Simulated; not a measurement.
# GeNH₃ (quintet): correlated methods under varied settings

Aim: run GeNH₃ (quintet) at one geometry under a spread of methods and options, and see what each costs and gives.

Computed with an electronic-structure code, Gaussian basis. Level: the settings change from run to run.

28 further runs of the same task are left out: 15 that didn't finish, 13 set aside as unsound or not needed.

## (1) The geometry

The geometry is a PBE0/def2-TZVP stationary point (not a proven minimum) of the parent state, kept for this charge and spin. No spin-orbit coupling is included. The filled d shell of Ge may be among the frozen orbitals whatever the setting's name suggests; the logs give the count.

5 atoms, charge 0, spin multiplicity 5.

Atoms are counted from 1 here; the program's logs count them from 0.

Bond lengths: Ge1–N2 1.894 Å, Ge1–H3 1.537 Å, Ge1–H4 1.537 Å, Ge1–H5 1.537 Å. Angles: N2–Ge1–H3 108.2°, N2–Ge1–H4 108.2°, N2–Ge1–H5 108.2°, H3–Ge1–H4 110.7°, H3–Ge1–H5 110.7°, H4–Ge1–H5 110.7°.

## (2) CCSDT on ROHF/STO-3G

File in.yaml:

```yaml
crystal:
  periodic: [false, false, false]
  atoms:
    - {symbol: Ge, position_ang: [-0.279676, -0.002127, 0.000875]}
    - {symbol: N, position_ang: [1.614684, 0.012278, -0.005052]}
    - {symbol: H, position_ang: [-0.771963, 1.453501, 0.003931]}
    - {symbol: H, position_ang: [-0.751362, -0.736741, 1.265415]}
    - {symbol: H, position_ang: [-0.759290, -0.734117, -1.262204]}
basis:
  gaussian: {orbitals: STO-3G}
magnetization: {spin_polarized: false, initial_magnetization: 4}
correlation: {method: ccsdt, electrons: outside_noble_gas}
accuracy: high
output: {forces: true}
```

Launch:

```
$ dft run in.yaml --threads 1 --pin off --events-out ev --progress --plain --max-ram 2393MiB
```

The program printed, shortened:

```text
Functional definition: HF
  name "HF"
  cite "Fock, Z. Phys. 61, 126 (1930) doi:10.1007/BF01340294"
  parent pbe
[...]
387 factors; integrals over basis functions are off by at most 3.1e-9 eV
[...]
mean field -57332.62399576 eV, -2106.9350703960 hartree, gradient 5.7e-8 eV, S^2 6.000000; 0 other end points of the search recorded, 0 dependent functions left out
15 core orbitals not correlated, not the lowest: weight in the atoms' cores, before any rotation towards them, 0.654 or more for the frozen orbitals, at most 0.291 for the correlated occupied ones
reference -57332.62399576 eV, -2106.9350703960 hartree; 8, 4 occupied and 3, 7 virtual orbitals, 387 factors
second order -0.94490259 eV of doubles, -0.00343490 eV of singles
cycle   1  -1.28414167 eV  change   -3.4e-1 eV  update   5.3e-2
[...]
cycle  27  -1.52649408 eV  change   -1.5e-9 eV  update   1.4e-9
[...]
Total energy: -57334.15048984 eV, -2106.9911680186 hartree
Atom 0 at    -0.279676    -0.002127     0.000875 Å, force   -13.346414    -0.101485     0.041758 eV/Å
Atom 1 at     1.614684     0.012278    -0.005052 Å, force    13.544463     0.102997    -0.042377 eV/Å
Atom 2 at    -0.771963     1.453501     0.003931 Å, force    -0.055279    -1.412673    -0.001293 eV/Å
Atom 3 at    -0.751362    -0.736741     1.265415 Å, force    -0.075221     0.706851    -1.222044 eV/Å
Atom 4 at    -0.759290    -0.734117    -1.262204 Å, force    -0.067549     0.704311     1.223957 eV/Å
Dipole moment:     0.354570     0.002696    -0.001109 e Å
```

Run time: 1.4 s. Hardware: 1 thread of Arm Neoverse V2, shared host.

From the report: correlation -1.5265 eV; T1 0.006; largest double amplitude 0.06.

## (3) MRCISD+Q(relaxed)(8,7)/STO-3G

Edit in.yaml of step 2 so:

```diff
@@ -11,4 +11,2 @@
 magnetization: {spin_polarized: false, initial_magnetization: 4}
-correlation: {method: ccsdt, electrons: outside_noble_gas}
-accuracy: high
-output: {forces: true}
+correlation: {method: fic_mrcisd_q_relaxed, electrons: outside_noble_gas, active_space: {window: {electrons: 8, orbitals: 7}}}
```

Launched as before.

The program printed, shortened:

```text
Functional definition: HF
  name "HF"
  cite "Fock, Z. Phys. 61, 126 (1930) doi:10.1007/BF01340294"
  parent pbe
[...]
285 factors; integrals over basis functions are off by at most 4.1e-5 eV
[...]
mean field -57332.62366446 eV, -2106.9350582209 hartree, gradient 2.6e-6 eV, S^2 6.000000; 0 other end points of the search recorded, 0 dependent functions left out
reference -57332.62366446 eV, -2106.9350582209 hartree; 23, 19 occupied and 3, 7 virtual orbitals, 285 factors
state -57333.08397659 eV, -2106.9519743795 hartree
contracted CI cycle   1: correlation 0.00000000 eV, 0.0000000000 hartree, residual 5.86e0 eV
contracted CI cycle   2: correlation -1.00005244 eV, -0.0367512492 hartree, residual 1.15e0 eV
contracted CI cycle   3: correlation -1.03660284 eV, -0.0380944517 hartree, residual 2.64e-1 eV
contracted CI cycle   4: correlation -1.03930017 eV, -0.0381935770 hartree, residual 1.11e-1 eV
contracted CI cycle   5: correlation -1.03992755 eV, -0.0382166327 hartree, residual 6.15e-2 eV
contracted CI cycle   6: correlation -1.04007708 eV, -0.0382221278 hartree, residual 2.85e-2 eV
contracted CI cycle   7: correlation -1.04010712 eV, -0.0382232317 hartree, residual 1.16e-2 eV
contracted CI cycle   8: correlation -1.04011206 eV, -0.0382234131 hartree, residual 5.24e-3 eV
contracted CI cycle   9: correlation -1.04011319 eV, -0.0382234548 hartree, residual 2.99e-3 eV
contracted CI cycle  10: correlation -1.04011358 eV, -0.0382234690 hartree, residual 1.58e-3 eV
state -57333.08397659 eV, -2106.9519743795 hartree; corrected -57334.16054289 eV, -2106.9915374613 hartree
Total energy: -57334.16054289 eV, -2106.9915374613 hartree
```

Wall time 1.2 s (1 thread of Arm Neoverse V2, shared host).

From the report: 96 determinants; active occupations 2.00, 1.97, 1.00, 1.00, 1.00, 1.00, 0.03.

## (4) CASSCF(6,5)/6-31G*

Edit in.yaml of step 3 so:

```diff
@@ -9,4 +9,5 @@
 basis:
-  gaussian: {orbitals: STO-3G}
+  gaussian: {orbitals: "6-31G*"}
 magnetization: {spin_polarized: false, initial_magnetization: 4}
-correlation: {method: fic_mrcisd_q_relaxed, electrons: outside_noble_gas, active_space: {window: {electrons: 8, orbitals: 7}}}
+hamiltonian: {pseudopotentials: {relativity: none}}
+correlation: {active_space: {window: {electrons: 6, orbitals: 5}}}
```

Same command.

The program printed:

```text
Functional definition: HF
  name "HF"
  cite "Fock, Z. Phys. 61, 126 (1930) doi:10.1007/BF01340294"
  parent pbe
  exchange = exact_x
  correlation = 0
541 factors; integrals over basis functions are off by at most 5.8e-4 eV
mean field evaluation 1: about -57984.3650 eV, gradient 1.5e1 eV
mean field evaluation 2: about -57984.3676 eV, gradient 1.5e1 eV
mean field evaluation 4: about -57986.7190 eV, gradient 2.4e0 eV
mean field evaluation 8: about -57986.7421 eV, gradient 2.1e-3 eV
mean field -57986.74211976 eV, -2130.9734680758 hartree, gradient 3.2e-6 eV, S^2 6.000000; 0 other end points of the search recorded, 0 dependent functions left out
reference -57986.74211976 eV, -2130.9734680758 hartree; 23, 19 occupied and 33, 37 virtual orbitals, 541 factors
state -57986.74211976 eV, -2130.9734680758 hartree
Total energy: -57986.74211976 eV, -2130.9734680758 hartree
```

Wall time 2 s (1 thread of Arm Neoverse V2, shared host).

From the report: 5 determinants; active occupations 2.00, 1.00, 1.00, 1.00, 1.00. With so small a space the active step adds no correlation: the energy is the mean field's.

## (5) BCCD(T) on ROHF/def2-SVP

Edit in.yaml of step 4 so:

```diff
@@ -9,5 +9,6 @@
 basis:
-  gaussian: {orbitals: "6-31G*"}
+  gaussian: {orbitals: def2-SVP}
 magnetization: {spin_polarized: false, initial_magnetization: 4}
-hamiltonian: {pseudopotentials: {relativity: none}}
-correlation: {active_space: {window: {electrons: 6, orbitals: 5}}}
+hamiltonian: {pseudopotentials: {relativity: scalar}}
+correlation: {method: bccd_t, electrons: outside_noble_gas}
+output: {forces: true}
```

The command is unchanged.

The program printed, shortened:

```text
Functional definition: HF
  name "HF"
  cite "Fock, Z. Phys. 61, 126 (1930) doi:10.1007/BF01340294"
  parent pbe
[...]
606 factors; integrals over basis functions are off by at most 1.4e-3 eV
[...]
mean field -58453.05827502 eV, -2148.1102707010 hartree, gradient 2.2e-6 eV, S^2 6.000000; 0 other end points of the search recorded, 0 dependent functions left out
15 core orbitals not correlated: weight in the atoms' cores, before any rotation towards them, 0.992 or more for the frozen orbitals, at most 0.007 for the correlated occupied ones
reference -58453.05827502 eV, -2148.1102707010 hartree; 8, 4 occupied and 38, 42 virtual orbitals, 606 factors
second order -4.93281164 eV of doubles, -0.09758539 eV of singles
cycle   1  -5.83688735 eV  change   -8.1e-1 eV  update   6.8e-2
[...]
cycle  16  -6.11236589 eV  change   -4.6e-7 eV  update   6.0e-7
perturbative correction -0.15418603 eV, -0.0056662320 hartree
[...]
Total energy: -58459.32482694 eV, -2148.3405622364 hartree
Relativity: scalar
Atom 0 at    -0.279676    -0.002127     0.000875 Å, force    -8.589967    -0.065314     0.026876 eV/Å
Atom 1 at     1.614684     0.012278    -0.005052 Å, force     7.885761     0.059966    -0.024673 eV/Å
Atom 2 at    -0.771963     1.453501     0.003931 Å, force     0.234842    -0.011787    -0.000749 eV/Å
Atom 3 at    -0.751362    -0.736741     1.265415 Å, force     0.234646     0.008580    -0.012475 eV/Å
Atom 4 at    -0.759290    -0.734117    -1.262204 Å, force     0.234719     0.008555     0.011021 eV/Å
Dipole moment:     0.536786     0.004082    -0.001679 e Å
```

Run time: 8.5 s. Hardware: 1 thread of Arm Neoverse V2, shared host; peak memory 0.28 GiB.

From the report: correlation -6.2666 eV; largest double amplitude 0.03.

## (6) BCCD(T) on UHF/cc-pVDZ

Edit in.yaml of step 5 so:

```diff
@@ -9,6 +9,5 @@
 basis:
-  gaussian: {orbitals: def2-SVP}
-magnetization: {spin_polarized: false, initial_magnetization: 4}
-hamiltonian: {pseudopotentials: {relativity: scalar}}
-correlation: {method: bccd_t, electrons: outside_noble_gas}
+  gaussian: {orbitals: cc-pVDZ}
+magnetization: {spin_polarized: true, initial_magnetization: 4}
+correlation: {method: bccd_t, electrons: outside_noble_gas, diis_vectors: 4}
 output: {forces: true}
```

Same command.

The program printed, shortened:

```text
Functional definition: HF
  name "HF"
  cite "Fock, Z. Phys. 61, 126 (1930) doi:10.1007/BF01340294"
  parent pbe
[...]
591 factors; integrals over basis functions are off by at most 8.8e-4 eV
[...]
mean field -57994.02808624 eV, -2131.2412224054 hartree, gradient 1.9e-6 eV, S^2 6.008048; 2 other end points of the search recorded, 0 dependent functions left out
determinant -57994.02808624 eV, -2131.2412224054 hartree, with singles and doubles -58000.03628878 eV, -2131.4620197759 hartree
determinant -57991.88465259 eV, -2131.1624526713 hartree, with singles and doubles -57997.88412335 eV, -2131.3829291552 hartree
determinant -57991.87277852 eV, -2131.1620163076 hartree, with singles and doubles -57997.86837348 eV, -2131.3823503581 hartree
15 core orbitals not correlated: weight in the atoms' cores, before any rotation towards them, 0.992 or more for the frozen orbitals, at most 0.006 for the correlated occupied ones
reference -57994.02808624 eV, -2131.2412224054 hartree; 8, 4 occupied and 33, 37 virtual orbitals, 591 factors
second order -4.88140815 eV of doubles, -0.00000000 eV of singles
cycle   1  -6.00063363 eV  change    7.6e-3 eV  update   6.5e-3
[...]
cycle  14  -5.99889333 eV  change   -2.3e-7 eV  update   6.3e-7
perturbative correction -0.14733021 eV, -0.0054142853 hartree
[...]
Total energy: -58000.17430978 eV, -2131.4670919541 hartree
Atom 0 at    -0.279676    -0.002127     0.000875 Å, force    -8.728061    -0.066364     0.027308 eV/Å
Atom 1 at     1.614684     0.012278    -0.005052 Å, force     8.004255     0.060867    -0.025043 eV/Å
Atom 2 at    -0.771963     1.453501     0.003931 Å, force     0.240221     0.140126    -0.000608 eV/Å
Atom 3 at    -0.751362    -0.736741     1.265415 Å, force     0.242168    -0.067439     0.118945 eV/Å
Atom 4 at    -0.759290    -0.734117    -1.262204 Å, force     0.241417    -0.067191    -0.120602 eV/Å
Dipole moment:     0.525515     0.003996    -0.001644 e Å
```

It took 7 s on 1 thread of Arm Neoverse V2, shared host.

From the report: ⟨S²⟩ of the determinant 6.008 (pure quintet: 6.00); correlation -6.1462 eV; largest double amplitude 0.03.

## (7) CCSD(T) on ROHF/cc-pVDZ

Edit in.yaml of step 6 so:

```diff
@@ -10,4 +10,4 @@
   gaussian: {orbitals: cc-pVDZ}
-magnetization: {spin_polarized: true, initial_magnetization: 4}
-correlation: {method: bccd_t, electrons: outside_noble_gas, diis_vectors: 4}
-output: {forces: true}
+magnetization: {spin_polarized: false, initial_magnetization: 4}
+correlation: {method: ccsd_t, electrons: outside_noble_gas}
+scf: {lower_state_search: off}
```

Launched as before.

The program printed, shortened:

```text
Functional definition: HF
  name "HF"
  cite "Fock, Z. Phys. 61, 126 (1930) doi:10.1007/BF01340294"
  parent pbe
[...]
591 factors; integrals over basis functions are off by at most 8.8e-4 eV
[...]
mean field -57993.90098468 eV, -2131.2365515091 hartree, gradient 6.4e-6 eV, S^2 6.000000; 0 other end points of the search recorded, 0 dependent functions left out
15 core orbitals not correlated: weight in the atoms' cores, before any rotation towards them, 0.993 or more for the frozen orbitals, at most 0.006 for the correlated occupied ones
reference -57993.90098468 eV, -2131.2365515091 hartree; 8, 4 occupied and 33, 37 virtual orbitals, 591 factors
second order -4.92149858 eV of doubles, -0.08749822 eV of singles
cycle   1  -5.82090500 eV  change   -8.1e-1 eV  update   6.9e-2
[...]
cycle  13  -6.13219480 eV  change    1.1e-5 eV  update   5.3e-6
perturbative correction -0.13810788 eV, -0.0050753709 hartree
Total energy: -58000.17128736 eV, -2131.4669808822 hartree
Checks for a lower state left out: stability, starts, cluster_reference, orbital_swaps, neighbouring_geometries, increment
```

It took 1.2 s on 1 thread of Arm Neoverse V2, shared host.

From the report: correlation -6.2703 eV; T1 0.023; largest double amplitude 0.03.

## (8) CCSD on ROHF/6-31G

Edit in.yaml of step 7 so:

```diff
@@ -9,5 +9,4 @@
 basis:
-  gaussian: {orbitals: cc-pVDZ}
+  gaussian: {orbitals: 6-31G}
 magnetization: {spin_polarized: false, initial_magnetization: 4}
-correlation: {method: ccsd_t, electrons: outside_noble_gas}
-scf: {lower_state_search: off}
+correlation: {method: ccsd, electrons: all}
```

Same command.

The program printed, shortened:

```text
Functional definition: HF
  name "HF"
  cite "Fock, Z. Phys. 61, 126 (1930) doi:10.1007/BF01340294"
  parent pbe
[...]
479 factors; integrals over basis functions are off by at most 4.0e-4 eV
[...]
mean field -57985.05447005 eV, -2130.9114480929 hartree, gradient 2.3e-6 eV, S^2 6.000000; 1 other end points of the search recorded, 0 dependent functions left out
determinant -57985.05447005 eV, -2130.9114480929 hartree, with singles and doubles -57993.59138006 eV, -2131.2251737492 hartree
determinant -57982.34428016 eV, -2130.8118504514 hartree, with singles and doubles -57990.91219946 eV, -2131.1267156780 hartree
reference -57985.05447005 eV, -2130.9114480929 hartree; 23, 19 occupied and 21, 25 virtual orbitals, 479 factors
second order -8.21905504 eV of doubles, -0.08002430 eV of singles
cycle   1  -8.53508576 eV  change    1.8e-3 eV  update   1.5e-3
[...]
cycle   8  -8.53653308 eV  change   -6.1e-6 eV  update   8.1e-6
Total energy: -57993.59100313 eV, -2131.2251598972 hartree
```

It took 4.5 s on 1 thread of Arm Neoverse V2, shared host.

From the report: correlation -8.5365 eV; T1 0.012; largest double amplitude 0.04.

## (9) CCSD(T) on UHF/cc-pVDZ

Edit in.yaml of step 8 so:

```diff
@@ -9,4 +9,6 @@
 basis:
-  gaussian: {orbitals: 6-31G}
-magnetization: {spin_polarized: false, initial_magnetization: 4}
-correlation: {method: ccsd, electrons: all}
+  gaussian: {orbitals: cc-pVDZ, point_charges: [{charge: 1.00, position_ang: [4.628, -0.913, 0.683]}]}
+magnetization: {spin_polarized: true, initial_magnetization: 4}
+correlation: {method: ccsd_t, electrons: valence}
+scf: {lower_state_search: off}
+output: {forces: true}
```

Launched as before.

The program printed, shortened:

```text
Functional definition: HF
  name "HF"
  cite "Fock, Z. Phys. 61, 126 (1930) doi:10.1007/BF01340294"
  parent pbe
[...]
591 factors; integrals over basis functions are off by at most 8.8e-4 eV
[...]
mean field -57993.67099489 eV, -2131.2280995402 hartree, gradient 3.1e-6 eV, S^2 6.007941; 0 other end points of the search recorded, 0 dependent functions left out
10 core orbitals not correlated: weight in the atoms' cores, before any rotation towards them, 1.000 or more for the frozen orbitals, at most 0.000 for the correlated occupied ones
reference -57993.67099489 eV, -2131.2280995402 hartree; 13, 9 occupied and 33, 37 virtual orbitals, 591 factors
second order -5.54745191 eV of doubles, -0.00000000 eV of singles
cycle   1  -6.31759170 eV  change   -7.7e-1 eV  update   7.5e-2
[...]
cycle  18  -6.67438159 eV  change    1.9e-6 eV  update   8.3e-7
perturbative correction -0.18153180 eV, -0.0066711705 hartree
[...]
Total energy: -58000.52690828 eV, -2131.4800497101 hartree
Atom 0 at    -0.279676    -0.002127     0.000875 Å, force    -8.870092    -0.153913     0.080372 eV/Å
Atom 1 at     1.614684     0.012278    -0.005052 Å, force     8.118764     0.168710    -0.100516 eV/Å
Atom 2 at    -0.771963     1.453501     0.003931 Å, force     0.291366     0.112938     0.005371 eV/Å
Atom 3 at    -0.751362    -0.736741     1.265415 Å, force     0.180714    -0.048505     0.083764 eV/Å
Atom 4 at    -0.759290    -0.734117    -1.262204 Å, force     0.245397    -0.055652    -0.086421 eV/Å
Dipole moment:     0.193168     0.050923    -0.036028 e Å
Checks for a lower state left out: starts, cluster_reference, orbital_swaps, neighbouring_geometries, increment
```

It took 13 s on 1 thread of Arm Neoverse V2, shared host.

From the report: ⟨S²⟩ of the determinant 6.008 (pure quintet: 6.00); correlation -6.8559 eV; T1 0.019; largest double amplitude 0.03.

## (10) BCCD on ROHF/cc-pVDZ

File in.yaml:

```yaml
crystal:
  periodic: [false, false, false]
  atoms:
    - {symbol: Ge, position_ang: [-0.279676, -0.002127, 0.000875]}
    - {symbol: N, position_ang: [1.614684, 0.012278, -0.005052]}
    - {symbol: H, position_ang: [-0.771963, 1.453501, 0.003931]}
    - {symbol: H, position_ang: [-0.751362, -0.736741, 1.265415]}
    - {symbol: H, position_ang: [-0.759290, -0.734117, -1.262204]}
basis:
  gaussian: {orbitals: cc-pVDZ}
magnetization: {spin_polarized: false, initial_magnetization: 4}
correlation: {method: bccd, electrons: outside_noble_gas}
accuracy: high
output: {forces: true}
```

Same command.

The program printed, shortened:

```text
Functional definition: HF
  name "HF"
  cite "Fock, Z. Phys. 61, 126 (1930) doi:10.1007/BF01340294"
  parent pbe
[...]
1242 factors; integrals over basis functions are off by at most 4.7e-9 eV
[...]
mean field -57993.90120428 eV, -2131.2365595792 hartree, gradient 3.8e-8 eV, S^2 6.000000; 0 other end points of the search recorded, 0 dependent functions left out
[...]
15 core orbitals not correlated: weight in the atoms' cores, before any rotation towards them, 0.993 or more for the frozen orbitals, at most 0.006 for the correlated occupied ones
reference -57993.90120428 eV, -2131.2365595792 hartree; 8, 4 occupied and 33, 37 virtual orbitals, 1242 factors
second order -4.92152856 eV of doubles, -0.08749765 eV of singles
cycle   1  -5.83889478 eV  change   -8.3e-1 eV  update   6.9e-2
[...]
cycle  27  -6.12268232 eV  change   2.5e-10 eV  update  7.4e-10
[...]
Total energy: -58000.02388659 eV, -2131.4615640042 hartree
Atom 0 at    -0.279676    -0.002127     0.000875 Å, force    -8.945085    -0.068014     0.027987 eV/Å
Atom 1 at     1.614684     0.012278    -0.005052 Å, force     8.201976     0.062371    -0.025662 eV/Å
Atom 2 at    -0.771963     1.453501     0.003931 Å, force     0.246947     0.101802    -0.000669 eV/Å
Atom 3 at    -0.751362    -0.736741     1.265415 Å, force     0.248353    -0.048170     0.085713 eV/Å
Atom 4 at    -0.759290    -0.734117    -1.262204 Å, force     0.247810    -0.047990    -0.087369 eV/Å
Dipole moment:     0.541935     0.004121    -0.001696 e Å
```

It took 16 s on 1 thread of Arm Neoverse V2, shared host; peak memory 0.37 GiB.

From the report: correlation -6.1227 eV; largest double amplitude 0.03.

## (11) The runs in one table

Where basis and cores are those of an earlier UCCSDT(Q)/cc-pVDZ run (-58000.2123 eV), and the state is the same kind, the miss against it is given.

| level | correlated | functions | energy (eV) | from UCCSDT(Q) (meV) | time |
| --- | --- | --- | --- | --- | --- |
| CCSDT on ROHF/STO-3G | outside noble gas | 26 | -57334.1505 |  | 1.4 s |
| MRCISD+Q(relaxed)(8,7)/STO-3G | outside noble gas | 26 | -57334.1605 |  | 1.2 s |
| CASSCF(6,5)/6-31G* |  | 56 | -57986.7421 |  | 2 s |
| BCCD(T) on ROHF/def2-SVP (relativity set) | outside noble gas | 61 | -58459.3248 |  | 8.5 s |
| BCCD(T) on UHF/cc-pVDZ | outside noble gas | 56 | -58000.1743 | 38.0 | 7 s |
| CCSD(T) on ROHF/cc-pVDZ | outside noble gas | 56 | -58000.1713 | 41.0 | 1.2 s |
| CCSD on ROHF/6-31G | all | 44 | -57993.5910 |  | 4.5 s |
| CCSD(T) on UHF/cc-pVDZ (beside a point charge) | valence | 56 | -58000.5269 |  | 13 s |
| BCCD on ROHF/cc-pVDZ | outside noble gas | 56 | -58000.0239 | 188.4 | 16 s |

## (12) Outcome

```
quantity                           value
    runs                               9
quickest  CCSD(T) on ROHF/cc-pVDZ, 1.2 s
 slowest      BCCD on ROHF/cc-pVDZ, 16 s
```

**Reading.** Total energies in different bases, with other cores or another treatment of relativity can't be set against each other. BCCD on ROHF/cc-pVDZ took 13 times as long as CCSD(T) on ROHF/cc-pVDZ; the jobs differ in more than the method. Among the correlated runs with a miss given, it spans +38 to +188 meV.
